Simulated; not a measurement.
**C2H6CdClN: reading failed and doubtful runs**

3 inputs were typed for C2H6CdClN. Each is run as it stands; the log then has to tell whether the result can be used.

The runs use an electronic-structure code, Gaussian basis; the settings change from run to run.

## 1. The geometry

An earlier PBE0-D4 in a triple-zeta def2 set relaxation fixed the geometry. Cd takes a core potential in def2 sets; no spin-orbit term is included.

11 atoms, charge 0, spin multiplicity 1.

Atoms are counted from 1 here; the program's logs count them from 0.

Bond lengths: C1–N2 1.442 Å, C1–H6 1.103 Å, C1–H7 1.093 Å, C1–H8 1.101 Å, N2–C3 1.442 Å, N2–Cd4 2.006 Å, C3–H9 1.103 Å, C3–H10 1.101 Å, C3–H11 1.093 Å, Cd4–Cl5 2.275 Å. Angles: N2–C1–H6 114.1°, N2–C1–H7 111.3°, N2–C1–H8 109.7°, H6–C1–H7 107.8°, H6–C1–H8 106.7°, H7–C1–H8 107.0°, C1–N2–C3 111.6°, C1–N2–Cd4 118.8°, C3–N2–Cd4 118.8°, N2–C3–H9 114.1°, N2–C3–H10 109.7°, N2–C3–H11 111.3°, H9–C3–H10 106.7°, H9–C3–H11 107.8°, H10–C3–H11 107.0°, N2–Cd4–Cl5 174.4°.

## 2. Attempt 1

File in.yaml:

```yaml
crystal:
  periodic: [false, false, false]
  atoms:
    - {symbol: C, position_ang: [-1.239620, 0.434612, -0.536753]}
    - {symbol: N, position_ang: [-0.073947, 0.046173, 0.348519]}
    - {symbol: C, position_ang: [0.359107, -1.384267, 0.104199]}
    - {symbol: Cd, position_ang: [1.394804, 1.490939, 0.784889]}
    - {symbol: h, position_ang: [2.977405, 3.132578, 1.495902]}
    - {symbol: H, position_ang: [-1.014066, 0.367983, -1.671134]}
    - {symbol: H, position_ang: [-1.595442, 1.502557, -0.312198]}
    - {symbol: H, position_ang: [-2.133497, -0.269353, -0.334463]}
    - {symbol: H, position_ang: [0.709645, -1.593094, -0.980073]}
    - {symbol: H, position_ang: [-0.525098, -2.099236, 0.310367]}
    - {symbol: H, position_ang: [1.209589, -1.688741, 0.812375]}
basis:
  gaussian: {orbitals: def2-mTZVP, point_charges: [{charge: -1.00, position_ang: [7.293, 0.137, -0.671]}]}
total_charge: 1
magnetization: {spin_polarized: true, initial_magnetization: 1}
hamiltonian: {xc: {name: wB97X-V}}
scf: {lower_state_search: light}
output: {forces: true}
```

Launch:

```console
> dft run in.yaml --threads 4 --pin off --events-out ev --progress --plain --max-ram 11315MiB
```

Log:

```text
Error: YAML parse error: error: line 8 column 16: `h` is not an element symbol (H … Og, case-exact)
  --> <input>:8:16
   |
 6 |     - {symbol: C, position_ang: [0.359107, -1.384267, 0.104199]}
 7 |     - {symbol: Cd, position_ang: [1.394804, 1.490939, 0.784889]}
 8 |     - {symbol: h, position_ang: [2.977405, 3.132578, 1.495902]}
   |                ^ `h` is not an element symbol (H … Og, case-exact)
 9 |     - {symbol: H, position_ang: [-1.014066, 0.367983, -1.671134]}
10 |     - {symbol: H, position_ang: [-1.595442, 1.502557, -0.312198]}
   |
```

It took 0.05 s on 4 threads of Arm Neoverse V2, shared host.

Diagnosis: The program refused the input. An element symbol is wrong. It also asks for charge 1 and multiplicity 2, another species or state than the molecule above. Its coordinates are also moved off the relaxed structure (shortest distance 1.15 Å, against 1.09 Å), and have to be restored too. Cure: correct the symbol, and remove the point charge, and set charge and spin to those of the species named.

## 3. Attempt 2

File in.yaml:

```yaml
crystal:
  periodic: [false, false, false]
  atoms:
    - {symbol: C, position_ang: [-1.205507, 0.370424, -0.556144]}
    - {symbol: N, position_ang: [-0.031116, -0.010285, 0.334458]}
    - {symbol: C, position_ang: [0.444107, -1.432000, 0.059390]}
    - {symbol: Cd, position_ang: [1.262317, 1.802143, 0.895480]}
    - {symbol: Cl, position_ang: [2.745365, 2.886345, 1.343833]}
    - {symbol: H, position_ang: [-1.009022, 0.536240, -1.626252]}
    - {symbol: H, position_ang: [-1.601025, 1.327893, -0.238290]}
    - {symbol: H, position_ang: [-2.218308, -0.110916, -0.285910]}
    - {symbol: H, position_ang: [0.751866, -1.553643, -0.885366]}
    - {symbol: H, position_ang: [-0.537086, -1.978547, 0.204014]}
    - {symbol: H, position_ang: [1.169617, -1.569719, 0.779072]}
basis:
  gaussian: {orbitals: def2-TZVPP, nuclear_model: gaussian}
magnetization: {spin_polarized: true, initial_magnetization: 0}
hamiltonian: {xc: {name: revPBE0}, dispersion: d3bjatm}
relax: {f_tol: 0.001, max_steps: 2}
output: {forces: true}
```

Same command.

Log:

```text
Functional definition: revPBE0
  name "revPBE0"
  cite "Zhang & Yang, Phys. Rev. Lett. 80, 890 (1998) doi:10.1103/PhysRevLett.80.890"
  cite "Adamo & Barone, J. Chem. Phys. 110, 6158 (1999) doi:10.1063/1.478522"
  cite "Perdew, Burke & Ernzerhof, Phys. Rev. Lett. 77, 3865 (1996) doi:10.1103/PhysRevLett.77.3865"
  parameter a = 0.25
  parameter kappa = 1.245
  parameter beta = 0.06672455060314922
  exchange = (1 - a)*pbe_x(kappa = kappa, mu = beta*pi^2/3) + a*exact_x
  correlation = pbe_c(beta = beta)
1603 factors; their error is unknown
mean field evaluation 1: about -20734.6642 eV, gradient 4.8e1 eV
mean field evaluation 2: about -20670.8665 eV, gradient 1.1e2 eV
mean field evaluation 4: about -20745.6855 eV, gradient 5.9e0 eV
mean field evaluation 8: about -20745.8529 eV, gradient 2.1e-1 eV
mean field evaluation 16: about -20745.9521 eV, gradient 8.4e-4 eV
mean field -20745.95212744 eV, -762.3996785722 hartree, gradient 1.2e-5 eV, S^2 0.000000; 0 other end points of the search recorded, 0 dependent functions left out
the calculation of the forces begins
reference -20745.95217548 eV, -762.3996803373 hartree; 31, 31 occupied and 244, 244 virtual orbitals, 1603 factors
relax step   1: F+E_penalty+E_count = -20746.45256554 eV  Δ(F+E_penalty+E_count) = +0.000e0 eV  max|allowed force component| = 1.080e1 eV/Å  Δτ_max = 0.0000 Å  (37 SCF iters, accepted)
these checks for a lower state are left out or cut short: starts, cluster_reference, orbital_swaps, neighbouring_geometries, increment
1603 factors; their error is unknown
mean field -20748.86039827 eV, -762.5065555539 hartree, gradient 1.5e-5 eV, S^2 0.000000; 0 other end points of the search recorded, 0 dependent functions left out
the calculation of the forces begins
reference -20748.86044614 eV, -762.5065573130 hartree; 31, 31 occupied and 244, 244 virtual orbitals, 1603 factors
relax step   2: F+E_penalty+E_count = -20749.37580546 eV  Δ(F+E_penalty+E_count) = -2.923e0 eV  max|allowed force component| = 2.236e0 eV/Å  Δτ_max = 0.1945 Å  (41 SCF iters, accepted)
Error: geometry relaxation did not converge after 2 steps: max|allowed force component| = 2.24e0 eV/Å (threshold 1.0e-3). Raise `relax.max_steps` over both its present limit and 2, loosen `relax.f_tol`, or start from a geometry closer to equilibrium. Where this run's directory can be resumed (`checkpoint.write`), a resume goes on for up to `relax.max_steps` more
```

It took 15 s on 4 threads of Arm Neoverse V2, shared host; peak memory 1.1 GiB.

**Diagnosis.** The run did not converge. The relaxation is allowed too few steps for its threshold. The start was also shaken off the relaxed geometry, so there is far to go. Fix: raise relax.max_steps.

## 4. Attempt 3

File in.yaml:

```yaml
crystal:
  periodic: [false, false, false]
  atoms:
    - {symbol: C, position_ang: [-1.180590, 0.413916, -0.511193]}
    - {symbol: N, position_ang: [-0.070426, 0.043974, 0.331923]}
    - {symbol: C, position_ang: [0.342007, -1.318349, 0.099237]}
    - {symbol: Cd, position_ang: [1.328385, 1.419942, 0.747513]}
    - {symbol: Cl, position_ang: [2.835624, 2.983407, 1.424669]}
    - {symbol: H, position_ang: [-0.965777, 0.350460, -1.591556]}
    - {symbol: H, position_ang: [-1.519468, 1.431006, -0.297332]}
    - {symbol: H, position_ang: [-2.031902, -0.256527, -0.318537]}
    - {symbol: H, position_ang: [0.675852, -1.517232, -0.933403]}
    - {symbol: H, position_ang: [-0.500093, -1.999272, 0.295588]}
    - {symbol: H, position_ang: [1.151989, -1.608325, 0.773690]}
basis:
  gaussian: {orbitals: def2-TZVP}
total_charge: 1
magnetization: {spin_polarized: true, initial_magnetization: 1}
hamiltonian: {xc: {name: M06-2X}}
output: {forces: true}
```

Same command.

Log:

```text
Error: YAML parse error: error: line 19 column 19: hamiltonian.xc: no functional is named "M06-2X"; the names, which are not case-sensitive, are SVWN5, SPW92, PBE, PBE0, PBEsol, revPBE, revPBE0, RPBE, rPW86-PBE, HSE06, wPBEh, LC-wPBE, HISS, HF, BLYP, B3LYP, B3LYP5, BHLYP, CAM-B3LYP, r2SCAN, r2SCANh, r2SCAN0, r2SCAN50, B97, wB97, wB97X, wB97X-V, B97M-V, wB97M-V, B2PLYP, B2GP-PLYP, PBE0-DH, PBE-QIDH
  --> <input>:19:19
   |
17 | total_charge: 1
18 | magnetization: {spin_polarized: true, initial_magnetization: 1}
19 | hamiltonian: {xc: {name: M06-2X}}
   |                   ^ hamiltonian.xc: no functional is named "M06-2X"; the names, which are not case-sensitive, are SVWN5, SPW92, PBE, PBE0, PBEsol, revPBE, revPBE0, RPBE, rPW86-PBE, HSE06, wPBEh, LC-wPBE, HISS, HF, BLYP, B3LYP, B3LYP5, BHLYP, CAM-B3LYP, r2SCAN, r2SCANh, r2SCAN0, r2SCAN50, B97, wB97, wB97X, wB97X-V, B97M-V, wB97M-V, B2PLYP, B2GP-PLYP, PBE0-DH, PBE-QIDH
20 | output: {forces: true}
   |
```

It took 0.05 s on 4 threads of Arm Neoverse V2, shared host.

What is wrong: Refused before any calculation. The method's name isn't one that the program takes here. It also asks for charge 1 and multiplicity 2, another species or state than the molecule above. Fix: name a functional that the program knows, and set charge and spin to those of the species named.

## 5. How the tries ended

```tsv
attempt	level	ended	cause	time
1	wB97X-V/def2-mTZVP	refused	an element symbol is wrong	0.05 s
2	revPBE0/def2-TZVPP	not converged	the relaxation is allowed too few steps for its threshold	15 s
3	M06-2X/def2-TZVP	refused	the method's name isn't one that the program takes here	0.05 s
```

In words: 2 refused, 1 not converged. A refusal costs next to no computing time.
